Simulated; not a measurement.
**Cl₃HHfO: Born-Oppenheimer dynamics**

What does Cl₃HHfO do in its first 20 fs with a Langevin thermostat, with the temperature set to 1500 K?

Method: revPBE/def2-SVP; program: unnamed code, Gaussian basis.

1 further run of the same task is left out (for a known fault of the program).

## 1. The relaxed structure

The geometry comes from an earlier relaxation with PBE0-D4 in a triple-zeta def2 set; it is a stationary point. Hf takes the def2 core potential; no spin-orbit term is included.

SMILES `[OH][Hf]([Cl])([Cl])[Cl]`, 6 atoms, charge 0, spin multiplicity 1.

Atoms are counted from 1 here; the program's logs count them from 0.

Bond lengths: O1–Hf2 1.881 Å, O1–H6 0.953 Å, Hf2–Cl3 2.337 Å, Hf2–Cl4 2.337 Å, Hf2–Cl5 2.337 Å. Angles: Hf2–O1–H6 179.9°, O1–Hf2–Cl3 109.2°, O1–Hf2–Cl4 109.2°, O1–Hf2–Cl5 109.2°, Cl3–Hf2–Cl4 109.7°, Cl3–Hf2–Cl5 109.7°, Cl4–Hf2–Cl5 109.7°.

## 2. Dynamics

in.yaml

```yaml
crystal:
  periodic: [false, false, false]
  atoms:
    - {symbol: O, position_ang: [-0.515051, 0.296102, 1.342958]}
    - {symbol: Hf, position_ang: [0.148548, -0.093238, -0.373970]}
    - {symbol: Cl, position_ang: [2.032791, -1.461477, -0.178338]}
    - {symbol: Cl, position_ang: [-1.502756, -1.197428, -1.604719]}
    - {symbol: Cl, position_ang: [0.729760, 1.900905, -1.444671]}
    - {symbol: H, position_ang: [-0.851193, 0.491236, 2.212641]}
basis:
  gaussian: {orbitals: def2-SVP}
hamiltonian: {xc: {name: revPBE}}
md: {timestep: 1 fs, n_steps: 20, ensemble: nvt_langevin, temperature: 1500, initial_velocities: maxwell_boltzmann, friction: 0.01, seed: 508}
```

On the command line:

```
dft run in.yaml --threads 4 --pin off --events-out ev --progress --plain --max-ram 10444MiB
```

Standard output:

```text
Functional definition: revPBE
  name "revPBE"
  cite "Zhang & Yang, Phys. Rev. Lett. 80, 890 (1998) doi:10.1103/PhysRevLett.80.890"
  cite "Perdew, Burke & Ernzerhof, Phys. Rev. Lett. 77, 3865 (1996) doi:10.1103/PhysRevLett.77.3865"
  parameter kappa = 1.245
  parameter beta = 0.06672455060314922
  exchange = pbe_x(kappa = kappa, mu = beta*pi^2/3)
  correlation = pbe_c(beta = beta)
1100 factors; their error is unknown
mean field evaluation 1: about -40920.4746 eV, gradient 6.0e1 eV
mean field evaluation 2: about -40830.4676 eV, gradient 2.0e2 eV
mean field evaluation 4: about -40926.5459 eV, gradient 1.3e1 eV
mean field evaluation 8: about -40926.9935 eV, gradient 2.2e-1 eV
mean field evaluation 16: about -40926.9039 eV, gradient 3.0e-4 eV
mean field -40926.90394210 eV, -1504.0359786202 hartree, gradient 1.2e-5 eV, S^2 0.000000; 0 other end points of the search recorded, 0 dependent functions left out
the calculation of the forces begins
reference -40926.90403646 eV, -1504.0359820879 hartree; 36, 36 occupied and 69, 69 virtual orbitals, 1100 factors
md step     0: t =     0.00 fs  T =  1250.0 K  F+E_penalty+E_count = -40926.90394210 eV  E_kin = 0.969450 eV  (28 SCF iters)
these checks for a lower state are left out or cut short: starts, cluster_reference, orbital_swaps, neighbouring_geometries, increment
1100 factors; their error is unknown
mean field -40926.88659716 eV, -1504.0353412057 hartree, gradient 1.2e-5 eV, S^2 0.000000; 0 other end points of the search recorded, 0 dependent functions left out
the calculation of the forces begins
reference -40926.88669133 eV, -1504.0353446661 hartree; 36, 36 occupied and 69, 69 virtual orbitals, 1100 factors
md step     1: t =     1.00 fs  T =  1222.5 K  F+E_penalty+E_count = -40926.88659716 eV  E_kin = 0.948160 eV  (30 SCF iters)
these checks for a lower state are left out or cut short: starts, cluster_reference, orbital_swaps, neighbouring_geometries, increment
1100 factors; their error is unknown
mean field evaluation 32: about -40926.8588 eV, gradient 1.1e-5 eV
mean field -40926.85875992 eV, -1504.0343182059 hartree, gradient 1.1e-5 eV, S^2 0.000000; 0 other end points of the search recorded, 0 dependent functions left out
the calculation of the forces begins
reference -40926.85885397 eV, -1504.0343216622 hartree; 36, 36 occupied and 69, 69 virtual orbitals, 1100 factors
md step     2: t =     2.00 fs  T =  1184.0 K  F+E_penalty+E_count = -40926.85875992 eV  E_kin = 0.918282 eV  (30 SCF iters)
these checks for a lower state are left out or cut short: starts, cluster_reference, orbital_swaps, neighbouring_geometries, increment
1100 factors; their error is unknown
mean field -40926.84289128 eV, -1504.0337350440 hartree, gradient 9.5e-6 eV, S^2 0.000000; 0 other end points of the search recorded, 0 dependent functions left out
the calculation of the forces begins
reference -40926.84298530 eV, -1504.0337384993 hartree; 36, 36 occupied and 69, 69 virtual orbitals, 1100 factors
md step     3: t =     3.00 fs  T =  1106.2 K  F+E_penalty+E_count = -40926.84289128 eV  E_kin = 0.857959 eV  (31 SCF iters)
these checks for a lower state are left out or cut short: starts, cluster_reference, orbital_swaps, neighbouring_geometries, increment
1100 factors; their error is unknown
mean field -40926.82654825 eV, -1504.0331344488 hartree, gradient 9.0e-6 eV, S^2 0.000000; 0 other end points of the search recorded, 0 dependent functions left out
the calculation of the forces begins
reference -40926.82664230 eV, -1504.0331379049 hartree; 36, 36 occupied and 69, 69 virtual orbitals, 1100 factors
md step     4: t =     4.00 fs  T =  1223.3 K  F+E_penalty+E_count = -40926.82654825 eV  E_kin = 0.948771 eV  (31 SCF iters)
these checks for a lower state are left out or cut short: starts, cluster_reference, orbital_swaps, neighbouring_geometries, increment
1100 factors; their error is unknown
mean field -40926.79401083 eV, -1504.0319387207 hartree, gradient 8.4e-6 eV, S^2 0.000000; 0 other end points of the search recorded, 0 dependent functions left out
the calculation of the forces begins
reference -40926.79410490 eV, -1504.0319421778 hartree; 36, 36 occupied and 69, 69 virtual orbitals, 1100 factors
md step     5: t =     5.00 fs  T =  1183.1 K  F+E_penalty+E_count = -40926.79401083 eV  E_kin = 0.917598 eV  (30 SCF iters)
these checks for a lower state are left out or cut short: starts, cluster_reference, orbital_swaps, neighbouring_geometries, increment
1100 factors; their error is unknown
mean field -40926.74959536 eV, -1504.0303064821 hartree, gradient 1.1e-5 eV, S^2 0.000000; 0 other end points of the search recorded, 0 dependent functions left out
the calculation of the forces begins
reference -40926.74968943 eV, -1504.0303099392 hartree; 36, 36 occupied and 69, 69 virtual orbitals, 1100 factors
md step     6: t =     6.00 fs  T =  1345.6 K  F+E_penalty+E_count = -40926.74959536 eV  E_kin = 1.043566 eV  (30 SCF iters)
these checks for a lower state are left out or cut short: starts, cluster_reference, orbital_swaps, neighbouring_geometries, increment
1100 factors; their error is unknown
mean field evaluation 64: about -40926.7193 eV, gradient 2.9e-1 eV
mean field -40926.71942391 eV, -1504.0291977020 hartree, gradient 1.2e-5 eV, S^2 0.000000; 0 other end points of the search recorded, 0 dependent functions left out
the calculation of the forces begins
reference -40926.71951791 eV, -1504.0292011562 hartree; 36, 36 occupied and 69, 69 virtual orbitals, 1100 factors
md step     7: t =     7.00 fs  T =  1388.3 K  F+E_penalty+E_count = -40926.71942391 eV  E_kin = 1.076734 eV  (29 SCF iters)
these checks for a lower state are left out or cut short: starts, cluster_reference, orbital_swaps, neighbouring_geometries, increment
1100 factors; their error is unknown
mean field -40926.70207731 eV, -1504.0285602260 hartree, gradient 1.4e-5 eV, S^2 0.000000; 0 other end points of the search recorded, 0 dependent functions left out
the calculation of the forces begins
reference -40926.70217114 eV, -1504.0285636742 hartree; 36, 36 occupied and 69, 69 virtual orbitals, 1100 factors
md step     8: t =     8.00 fs  T =  1592.5 K  F+E_penalty+E_count = -40926.70207731 eV  E_kin = 1.235091 eV  (29 SCF iters)
these checks for a lower state are left out or cut short: starts, cluster_reference, orbital_swaps, neighbouring_geometries, increment
1100 factors; their error is unknown
mean field -40926.66750154 eV, -1504.0272895899 hartree, gradient 1.3e-5 eV, S^2 0.000000; 0 other end points of the search recorded, 0 dependent functions left out
the calculation of the forces begins
reference -40926.66759520 eV, -1504.0272930318 hartree; 36, 36 occupied and 69, 69 virtual orbitals, 1100 factors
md step     9: t =     9.00 fs  T =  1491.9 K  F+E_penalty+E_count = -40926.66750154 eV  E_kin = 1.157068 eV  (29 SCF iters)
these checks for a lower state are left out or cut short: starts, cluster_reference, orbital_swaps, neighbouring_geometries, increment
1100 factors; their error is unknown
mean field -40926.62629963 eV, -1504.0257754476 hartree, gradient 1.2e-5 eV, S^2 0.000000; 0 other end points of the search recorded, 0 dependent functions left out
the calculation of the forces begins
reference -40926.62639315 eV, -1504.0257788846 hartree; 36, 36 occupied and 69, 69 virtual orbitals, 1100 factors
md step    10: t =    10.00 fs  T =  1328.4 K  F+E_penalty+E_count = -40926.62629963 eV  E_kin = 1.030290 eV  (30 SCF iters)
these checks for a lower state are left out or cut short: starts, cluster_reference, orbital_swaps, neighbouring_geometries, increment
1100 factors; their error is unknown
mean field evaluation 96: about -40926.5894 eV, gradient 1.4e-5 eV
mean field -40926.58943683 eV, -1504.0244207650 hartree, gradient 1.4e-5 eV, S^2 0.000000; 0 other end points of the search recorded, 0 dependent functions left out
the calculation of the forces begins
reference -40926.58953028 eV, -1504.0244241990 hartree; 36, 36 occupied and 69, 69 virtual orbitals, 1100 factors
md step    11: t =    11.00 fs  T =  1262.3 K  F+E_penalty+E_count = -40926.58943683 eV  E_kin = 0.979018 eV  (29 SCF iters)
these checks for a lower state are left out or cut short: starts, cluster_reference, orbital_swaps, neighbouring_geometries, increment
1100 factors; their error is unknown
mean field -40926.55982382 eV, -1504.0233325066 hartree, gradient 1.1e-5 eV, S^2 0.000000; 0 other end points of the search recorded, 0 dependent functions left out
the calculation of the forces begins
reference -40926.55991725 eV, -1504.0233359404 hartree; 36, 36 occupied and 69, 69 virtual orbitals, 1100 factors
md step    12: t =    12.00 fs  T =  1304.5 K  F+E_penalty+E_count = -40926.55982382 eV  E_kin = 1.011703 eV  (30 SCF iters)
these checks for a lower state are left out or cut short: starts, cluster_reference, orbital_swaps, neighbouring_geometries, increment
1100 factors; their error is unknown
mean field -40926.52567628 eV, -1504.0220776077 hartree, gradient 1.2e-5 eV, S^2 0.000000; 0 other end points of the search recorded, 0 dependent functions left out
the calculation of the forces begins
reference -40926.52576975 eV, -1504.0220810427 hartree; 36, 36 occupied and 69, 69 virtual orbitals, 1100 factors
md step    13: t =    13.00 fs  T =  1139.8 K  F+E_penalty+E_count = -40926.52567628 eV  E_kin = 0.883996 eV  (31 SCF iters)
these checks for a lower state are left out or cut short: starts, cluster_reference, orbital_swaps, neighbouring_geometries, increment
1100 factors; their error is unknown
mean field -40926.48408708 eV, -1504.0205492328 hartree, gradient 8.4e-6 eV, S^2 0.000000; 0 other end points of the search recorded, 0 dependent functions left out
the calculation of the forces begins
reference -40926.48418060 eV, -1504.0205526696 hartree; 36, 36 occupied and 69, 69 virtual orbitals, 1100 factors
md step    14: t =    14.00 fs  T =   934.2 K  F+E_penalty+E_count = -40926.48408708 eV  E_kin = 0.724556 eV  (31 SCF iters)
these checks for a lower state are left out or cut short: starts, cluster_reference, orbital_swaps, neighbouring_geometries, increment
1100 factors; their error is unknown
mean field -40926.44055478 eV, -1504.0189494505 hartree, gradient 5.6e-6 eV, S^2 0.000000; 0 other end points of the search recorded, 0 dependent functions left out
the calculation of the forces begins
reference -40926.44064833 eV, -1504.0189528881 hartree; 36, 36 occupied and 69, 69 virtual orbitals, 1100 factors
md step    15: t =    15.00 fs  T =   813.5 K  F+E_penalty+E_count = -40926.44055478 eV  E_kin = 0.630906 eV  (31 SCF iters)
these checks for a lower state are left out or cut short: starts, cluster_reference, orbital_swaps, neighbouring_geometries, increment
1100 factors; their error is unknown
mean field evaluation 128: about -40926.4225 eV, gradient 8.6e-5 eV
mean field -40926.42245652 eV, -1504.0182843515 hartree, gradient 6.7e-6 eV, S^2 0.000000; 0 other end points of the search recorded, 0 dependent functions left out
the calculation of the forces begins
reference -40926.42254999 eV, -1504.0182877865 hartree; 36, 36 occupied and 69, 69 virtual orbitals, 1100 factors
md step    16: t =    16.00 fs  T =   780.1 K  F+E_penalty+E_count = -40926.42245652 eV  E_kin = 0.604984 eV  (30 SCF iters)
these checks for a lower state are left out or cut short: starts, cluster_reference, orbital_swaps, neighbouring_geometries, increment
1100 factors; their error is unknown
mean field -40926.40899723 eV, -1504.0177897319 hartree, gradient 8.4e-6 eV, S^2 0.000000; 0 other end points of the search recorded, 0 dependent functions left out
the calculation of the forces begins
reference -40926.40909057 eV, -1504.0177931620 hartree; 36, 36 occupied and 69, 69 virtual orbitals, 1100 factors
md step    17: t =    17.00 fs  T =   749.2 K  F+E_penalty+E_count = -40926.40899723 eV  E_kin = 0.581039 eV  (30 SCF iters)
these checks for a lower state are left out or cut short: starts, cluster_reference, orbital_swaps, neighbouring_geometries, increment
1100 factors; their error is unknown
mean field -40926.37735209 eV, -1504.0166267943 hartree, gradient 9.5e-6 eV, S^2 0.000000; 0 other end points of the search recorded, 0 dependent functions left out
the calculation of the forces begins
reference -40926.37744529 eV, -1504.0166302193 hartree; 36, 36 occupied and 69, 69 virtual orbitals, 1100 factors
1100 factors; their error is unknown
mean field evaluation 160: about -40926.4639 eV, gradient 1.2e-1 eV
mean field -40926.37735209 eV, -1504.0166267943 hartree, gradient 1.1e-5 eV, S^2 0.000000; 1 other end points of the search recorded, 0 dependent functions left out
the calculation of the forces begins
reference -40926.37744529 eV, -1504.0166302193 hartree; 36, 36 occupied and 69, 69 virtual orbitals, 1100 factors
md step    18: t =    18.00 fs  T =   728.3 K  F+E_penalty+E_count = -40926.37735209 eV  E_kin = 0.564817 eV  (48 SCF iters)
these checks for a lower state are left out or cut short: starts, cluster_reference, orbital_swaps, neighbouring_geometries, increment
1100 factors; their error is unknown
mean field -40926.34562547 eV, -1504.0154608627 hartree, gradient 8.6e-6 eV, S^2 0.000000; 0 other end points of the search recorded, 0 dependent functions left out
the calculation of the forces begins
reference -40926.34571860 eV, -1504.0154642850 hartree; 36, 36 occupied and 69, 69 virtual orbitals, 1100 factors
md step    19: t =    19.00 fs  T =   693.3 K  F+E_penalty+E_count = -40926.34562547 eV  E_kin = 0.537704 eV  (30 SCF iters)
these checks for a lower state are left out or cut short: starts, cluster_reference, orbital_swaps, neighbouring_geometries, increment
1100 factors; their error is unknown
mean field -40926.33629599 eV, -1504.0151180104 hartree, gradient 7.1e-6 eV, S^2 0.000000; 0 other end points of the search recorded, 0 dependent functions left out
the calculation of the forces begins
reference -40926.33638914 eV, -1504.0151214336 hartree; 36, 36 occupied and 69, 69 virtual orbitals, 1100 factors
1100 factors; their error is unknown
mean field evaluation 192: about -40817.5994 eV, gradient 2.0e2 eV
mean field -40926.33629599 eV, -1504.0151180104 hartree, gradient 1.1e-5 eV, S^2 0.000000; 1 other end points of the search recorded, 0 dependent functions left out
the calculation of the forces begins
reference -40926.33638914 eV, -1504.0151214336 hartree; 36, 36 occupied and 69, 69 virtual orbitals, 1100 factors
md step    20: t =    20.00 fs  T =   622.6 K  F+E_penalty+E_count = -40926.33629599 eV  E_kin = 0.482842 eV  (48 SCF iters)
Total energy: -40926.33638914 eV, -1504.0151214336 hartree
Atom 0 at    -0.332988    -0.048676     1.470047 Å, force    -0.596848     1.301127     0.434522 eV/Å
Atom 1 at     0.142794    -0.060897    -0.423006 Å, force    -1.163458    -0.407688     2.489844 eV/Å
Atom 2 at     1.895957    -1.417222    -0.176818 Å, force     2.054050    -1.541147    -0.081639 eV/Å
Atom 3 at    -1.521020    -1.220849    -1.448264 Å, force    -1.326447    -0.798326    -0.999817 eV/Å
Atom 4 at     0.862086     1.801974    -1.454450 Å, force     0.627988     2.165782    -1.093368 eV/Å
Atom 5 at    -0.682391     0.541666     2.190367 Å, force     0.404715    -0.719748    -0.749543 eV/Å
Dipole moment:    -0.181619     0.367862     0.301585 e Å
```

Wall time 30 s (4 threads of Arm Neoverse V1, shared host).

## 3. Frames and traces

Step by step, with energies from the first frame:

```tsv
time (fs)	T (K)	potential (meV)	Hf2–Cl3 (Å)
0.0	1250	0.0	2.337
1.0	1223	17.3	2.328
2.0	1184	45.2	2.320
3.0	1106	61.1	2.313
4.0	1223	77.4	2.305
5.0	1183	109.9	2.296
6.0	1346	154.3	2.288
7.0	1388	184.5	2.280
8.0	1593	201.9	2.273
9.0	1492	236.4	2.266
10.0	1328	277.6	2.260
11.0	1262	314.5	2.254
12.0	1304	344.1	2.249
13.0	1140	378.3	2.245
14.0	934	419.9	2.242
15.0	813	463.4	2.238
16.0	780	481.5	2.234
17.0	749	494.9	2.231
18.0	728	526.6	2.230
19.0	693	558.3	2.230
20.0	623	567.6	2.230
```

Positions (Å) and forces (eV/Å) at 20.0 fs:

```xyz
6

O    -0.333   -0.049    1.470   -0.597    1.301    0.435
Hf    0.143   -0.061   -0.423   -1.163   -0.408    2.490
Cl    1.896   -1.417   -0.177    2.054   -1.541   -0.082
Cl   -1.521   -1.221   -1.448   -1.326   -0.798   -1.000
Cl    0.862    1.802   -1.454    0.628    2.166   -1.093
H    -0.682    0.542    2.190    0.405   -0.720   -0.750
```

## 4. Results

```
                         quantity                           value
                           length              20 steps of 1.0 fs
temperature, first and last frame                     1250, 623 K
         temperature, second half  mean 941 K, from 623 to 1328 K
           swing of the potential                         568 meV
                 range of Hf2–Cl3                2.230 to 2.337 Å
```

What this shows: The temperature starts at 1250 K and ranges from 623 to 1593 K; in so small a system it swings widely. The first value differs from the one set because the log counts other degrees of freedom than the draw of velocities did. Hf2–Cl3 swings most, by 0.11 Å; no bond breaks. A run of 20 fs gives no averages.
